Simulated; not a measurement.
# In2GaAs3: a In vacancy

What does a In vacancy do to the electrons of In2GaAs3 (I-4m2 host)? The defect is relaxed in a supercell and its densities are compared with the perfect crystal's.

Program: an electronic-structure code. Level of theory: DFT PBE, scalar-relativistic, plane waves, PAW. These are calculated values, not measurements.

## 1. The system as given

Symmetry: I-4m2, No. 119, tetragonal system. Conventional cell: a = 4.280 Å, b = 4.280 Å, c = 18.120 Å, α = 90.00°, β = 90.00°, γ = 90.00°. In (site symmetry 2mm) has 4 As at 2.66 to 2.67 Å in its first shell of neighbours. Ga (site symmetry -4m2) has 4 As at 2.54 Å in its first shell of neighbours. Around As (site symmetry -4m2) lie 4 In at 2.66 Å. Around As (site symmetry 2mm) lie 2 Ga at 2.54 Å and 2 In at 2.67 Å.

As a file:

```xyz
48
Lattice="6.4206 -2.1402 -9.0601 -2.1402 6.4206 -9.0601 8.5607 8.5607 0.0000" Properties=species:S:1:pos:R:3 pbc="T T T"
In    4.2804    4.2804  -12.0181
In    2.1402    2.1402   -2.9580
In    4.2804    8.5607  -12.0181
In    8.5607    4.2804  -12.0181
In    6.4206    6.4206   -2.9580
In    8.5607    8.5607  -12.0181
In   12.8411    8.5607  -12.0181
In    8.5607   12.8411  -12.0181
In    4.2804    0.0000   -6.1021
In    0.0000    4.2804   -6.1021
In    4.2804    4.2804   -6.1021
In    6.4206    6.4206  -15.1621
In    4.2804    8.5607   -6.1021
In    8.5607    4.2804   -6.1021
In   10.7009   10.7009  -15.1621
In    8.5607    8.5607   -6.1021
Ga    0.0000    0.0000    0.0000
Ga    2.1402    2.1402   -9.0601
Ga    6.4206    2.1402   -9.0601
Ga    2.1402    6.4206   -9.0601
Ga    6.4206    6.4206   -9.0601
Ga    4.2804    4.2804    0.0000
Ga    6.4206   10.7009   -9.0601
Ga   10.7009    6.4206   -9.0601
As    0.0000    2.1402   -4.5300
As    2.1402    4.2804  -13.5901
As    6.4206    4.2804  -13.5901
As    4.2804    2.1402   -4.5300
As    6.4206    8.5607  -13.5901
As    4.2804    6.4206   -4.5300
As    8.5607    6.4206   -4.5300
As   10.7009    8.5607  -13.5901
As    2.1402    4.2804   -7.6925
As    6.4206    0.0000   -7.6925
As    2.1402    8.5607   -7.6924
As    6.4206    4.2804   -7.6924
As   10.7009    4.2804   -7.6924
As    6.4206    8.5607   -7.6924
As   10.7009    8.5607   -7.6924
As    6.4206   12.8411   -7.6924
As    0.0000    6.4206  -10.4277
As    4.2804    2.1402  -10.4277
As    8.5607    2.1402  -10.4277
As    4.2804    6.4206  -10.4277
As    8.5607    6.4206  -10.4277
As    4.2804   10.7009  -10.4277
As    8.5607   10.7009  -10.4277
As   12.8411    6.4206  -10.4277
```

The runs take a perfect supercell of 48 atoms; the defect goes to fractional position (0.663, 0.663, 0.168).

## 2. The perfect supercell

input.yaml reads:

```yaml
crystal:
  lattice:
    - [6.420552, -2.140184, -9.060064]
    - [-2.140184, 6.420552, -9.060064]
    - [8.560736, 8.560736, 0.0]
  atoms:
    - { symbol: In, position: [0.663244, 0.663244, 0.168378] }
    - { symbol: In, position: [0.163244, 0.163244, 0.168378] }
    - { symbol: In, position: [0.413244, 0.913244, 0.418378] }
    - { symbol: In, position: [0.913244, 0.413244, 0.418378] }
    - { symbol: In, position: [0.163244, 0.163244, 0.668378] }
    - { symbol: In, position: [0.663244, 0.663244, 0.668378] }
    - { symbol: In, position: [0.913244, 0.413244, 0.918378] }
    - { symbol: In, position: [0.413244, 0.913244, 0.918378] }
    - { symbol: In, position: [0.586756, 0.086756, 0.081622] }
    - { symbol: In, position: [0.086756, 0.586756, 0.081622] }
    - { symbol: In, position: [0.336756, 0.336756, 0.331622] }
    - { symbol: In, position: [0.836756, 0.836756, 0.331622] }
    - { symbol: In, position: [0.086756, 0.586756, 0.581622] }
    - { symbol: In, position: [0.586756, 0.086756, 0.581622] }
    - { symbol: In, position: [0.836756, 0.836756, 0.831622] }
    - { symbol: In, position: [0.336756, 0.336756, 0.831622] }
    - { symbol: Ga, position: [0.0, 0.0, 0.0] }
    - { symbol: Ga, position: [0.5, 0.5, 0.0] }
    - { symbol: Ga, position: [0.75, 0.25, 0.25] }
    - { symbol: Ga, position: [0.25, 0.75, 0.25] }
    - { symbol: Ga, position: [0.5, 0.5, 0.5] }
    - { symbol: Ga, position: [0.0, 0.0, 0.5] }
    - { symbol: Ga, position: [0.25, 0.75, 0.75] }
    - { symbol: Ga, position: [0.75, 0.25, 0.75] }
    - { symbol: As, position: [0.125, 0.375, 0.0] }
    - { symbol: As, position: [0.625, 0.875, 0.0] }
    - { symbol: As, position: [0.875, 0.625, 0.25] }
    - { symbol: As, position: [0.375, 0.125, 0.25] }
    - { symbol: As, position: [0.625, 0.875, 0.5] }
    - { symbol: As, position: [0.125, 0.375, 0.5] }
    - { symbol: As, position: [0.375, 0.125, 0.75] }
    - { symbol: As, position: [0.875, 0.625, 0.75] }
    - { symbol: As, position: [0.299527, 0.549526, 0.162737] }
    - { symbol: As, position: [0.799527, 0.049527, 0.162737] }
    - { symbol: As, position: [0.049524, 0.799523, 0.412738] }
    - { symbol: As, position: [0.549524, 0.299524, 0.412738] }
    - { symbol: As, position: [0.799524, 0.049523, 0.662738] }
    - { symbol: As, position: [0.299524, 0.549524, 0.662738] }
    - { symbol: As, position: [0.549524, 0.299523, 0.912738] }
    - { symbol: As, position: [0.049524, 0.799524, 0.912738] }
    - { symbol: As, position: [0.200476, 0.950477, 0.087262] }
    - { symbol: As, position: [0.700476, 0.450476, 0.087262] }
    - { symbol: As, position: [0.950476, 0.200477, 0.337262] }
    - { symbol: As, position: [0.450476, 0.700476, 0.337262] }
    - { symbol: As, position: [0.700476, 0.450477, 0.587262] }
    - { symbol: As, position: [0.200476, 0.950476, 0.587262] }
    - { symbol: As, position: [0.450476, 0.700477, 0.837262] }
    - { symbol: As, position: [0.950476, 0.200476, 0.837262] }
basis:
  ecutwfc: 420
  fft_grid_basis: typed
kpoints:
  mp_grid: { grid: [1, 1, 1] }
hamiltonian:
  xc: pbe
  pseudopotentials: { kind: paw }
scf:
  occupations: { method: gaussian, width: 0.05 }
output:
  forces: true
  stress: false
  eigenvalues: true
  bader: false
  write_density: true
  volumetric_format: npy
```

On the command line:

```console
> dft run input.yaml --threads 8 --pin off --max-ram 16384MiB --backend cpu --events-out ev --progress --plain --runs-dir out
```

Standard output, shortened:

```text
Warning: the atoms were moved onto the symmetric positions of the space group found under crystal.symmetry.tolerance 1.0e-5 (fractional; no operation is sought that the atoms, as they stand in a round, miss by more than twice it, and no atom is moved by as much as it), and the run uses [...]
Warning: RAYON_NUM_THREADS=8 ignored (pool sized by the plan → 8); use --threads N
[...]
Pseudopotentials: kind: paw
Pseudopotential: In, paw, valence charge 13, recommended cutoff 420 eV (normal), In.paw
Pseudopotential: Ga, paw, valence charge 13, recommended cutoff 420 eV (normal), Ga.paw
Pseudopotential: As, paw, valence charge 15, recommended cutoff 420 eV (normal), As.paw
Functional definition: PBE
[...]
Crystal: 48 atoms, lattice volume = 1327.955 Å³
[...]
SCF iter   1: F=—  HF=-236387.146062 eV  |F-HF|=—  |Δ(HF+E_count)|=         —  Δρ=2.45e-3  dr2=1.45e-1  ethr=1.77e-3  ⟨swp⟩=6.0  Hψ=1460  notcnv=0
[...]
SCF iter  10: F=-236387.084229 eV  HF=-236387.084229 eV  |F-HF|=4.17e-8  |Δ(HF+E_count)|=   1.38e-8  Δρ=9.17e-7  dr2=4.73e-8  ethr=1.49e-11  ⟨swp⟩=3.0  Hψ=920  notcnv=0
[...]
SCF converged after 10 iterations
Free energy (F): -236387.084229 eV
[...]
E sigma→0 (E₀):  -236387.051188 eV
Entropy (-TS):   -0.066083 eV (-1.377 meV/atom)
Fermi energy:    7.143660 eV
[...]
--- Forces (eV/Å), atoms counted from 1 ---
  atom   1  In    -0.01025224    -0.00283943     0.02224333
  atom   2  In    -0.01025224    -0.00283943     0.02224333
  atom   3  In    -0.01025224    -0.00283943     0.02224333
  atom   4  In    -0.01025224    -0.00283943     0.02224333
  atom   5  In    -0.01025224    -0.00283943     0.02224333
  atom   6  In    -0.01025224    -0.00283943     0.02224333
  atom   7  In    -0.01025224    -0.00283943     0.02224333
  atom   8  In    -0.01025224    -0.00283943     0.02224333
[...]
--- Band table (eV) ---
[...]
```

Wall time 3.6 s (8 threads of AMD EPYC 9R45 (Zen 5), shared host); peak memory 2 GiB.

## 3. Relaxing the defect cell

Atoms within 3.2 Å of the site are nudged at random by about 0.03 Å, and the nearest get small starting moments, so that symmetry and spin can break.

input.yaml: that of step 2 with these lines changed.

```diff
@@ -6,3 +6,2 @@
   atoms:
-    - { symbol: In, position: [0.663244, 0.663244, 0.168378] }
     - { symbol: In, position: [0.163244, 0.163244, 0.168378] }
@@ -31,4 +30,4 @@
     - { symbol: As, position: [0.125, 0.375, 0.0] }
-    - { symbol: As, position: [0.625, 0.875, 0.0] }
-    - { symbol: As, position: [0.875, 0.625, 0.25] }
+    - { symbol: As, position: [0.6264524053, 0.8730527965, -0.0036739828], spin: 0.5 }
+    - { symbol: As, position: [0.8784759904, 0.6235809669, 0.2496301435], spin: 0.5 }
     - { symbol: As, position: [0.375, 0.125, 0.25] }
@@ -47,5 +46,5 @@
     - { symbol: As, position: [0.200476, 0.950477, 0.087262] }
-    - { symbol: As, position: [0.700476, 0.450476, 0.087262] }
+    - { symbol: As, position: [0.7067821355, 0.4523295857, 0.0843663758], spin: 0.5 }
     - { symbol: As, position: [0.950476, 0.200477, 0.337262] }
-    - { symbol: As, position: [0.450476, 0.700476, 0.337262] }
+    - { symbol: As, position: [0.4514778356, 0.6980579798, 0.335248869], spin: 0.5 }
     - { symbol: As, position: [0.700476, 0.450477, 0.587262] }
@@ -54,2 +53,4 @@
     - { symbol: As, position: [0.950476, 0.200476, 0.837262] }
+magnetization:
+  spin_polarized: true
 basis:
@@ -67,5 +68,10 @@
   stress: false
-  eigenvalues: true
+  eigenvalues: false
   bader: false
-  write_density: true
+  write_density: false
   volumetric_format: npy
+  populations: true
+relax:
+  adjacent_minimum: "off"
+  max_steps: 30
+  f_tol: 0.05
```

On the command line:

```console
> dft run input.yaml --threads 8 --pin off --max-ram 16384MiB --backend cpu --events-out ev --progress --plain --runs-dir out
```

Standard output, shortened:

```text
settings of this run that can trade accuracy for cost: output.eigenvalues: false. Do not mix this run's numbers with those of runs without the same settings; the input reference describes each key
Warning: RAYON_NUM_THREADS=8 ignored (pool sized by the plan → 8); use --threads N
[...]
Pseudopotentials: kind: paw
Pseudopotential: In, paw, valence charge 13, recommended cutoff 420 eV (normal), In.paw
[...]
    38     As     15.1098     0.0002
    39     As     15.1205     0.0001
    40     As     15.0711     0.0005
    41     As     15.1109     0.0002
    42     As     15.0759     0.0006
    43     As     15.1178     0.0001
    44     As     15.0930     0.0002
    45     As     15.1106     0.0001
    46     As     15.1007     0.0001
  spilling = 0.001367 (of n_electrons = 659.000000)
settings of this run that can trade accuracy for cost: output.eigenvalues: false. Do not mix this run's numbers with those of runs without the same settings; the input reference describes each key
```

Wall time 48 s (8 threads of AMD EPYC 9R45 (Zen 5), shared host); peak memory 3.1 GiB.

```
step  energy from step 1 (eV)  largest force component (eV/Å)
   1                    0.000                           0.602
   2                   -0.295                           0.253
   3                   -0.416                           0.111
   4                   -0.432                           0.068
   5                   -0.432                           0.062
   6                   -0.436                           0.009
```

(Continued in part 2 of 3.)
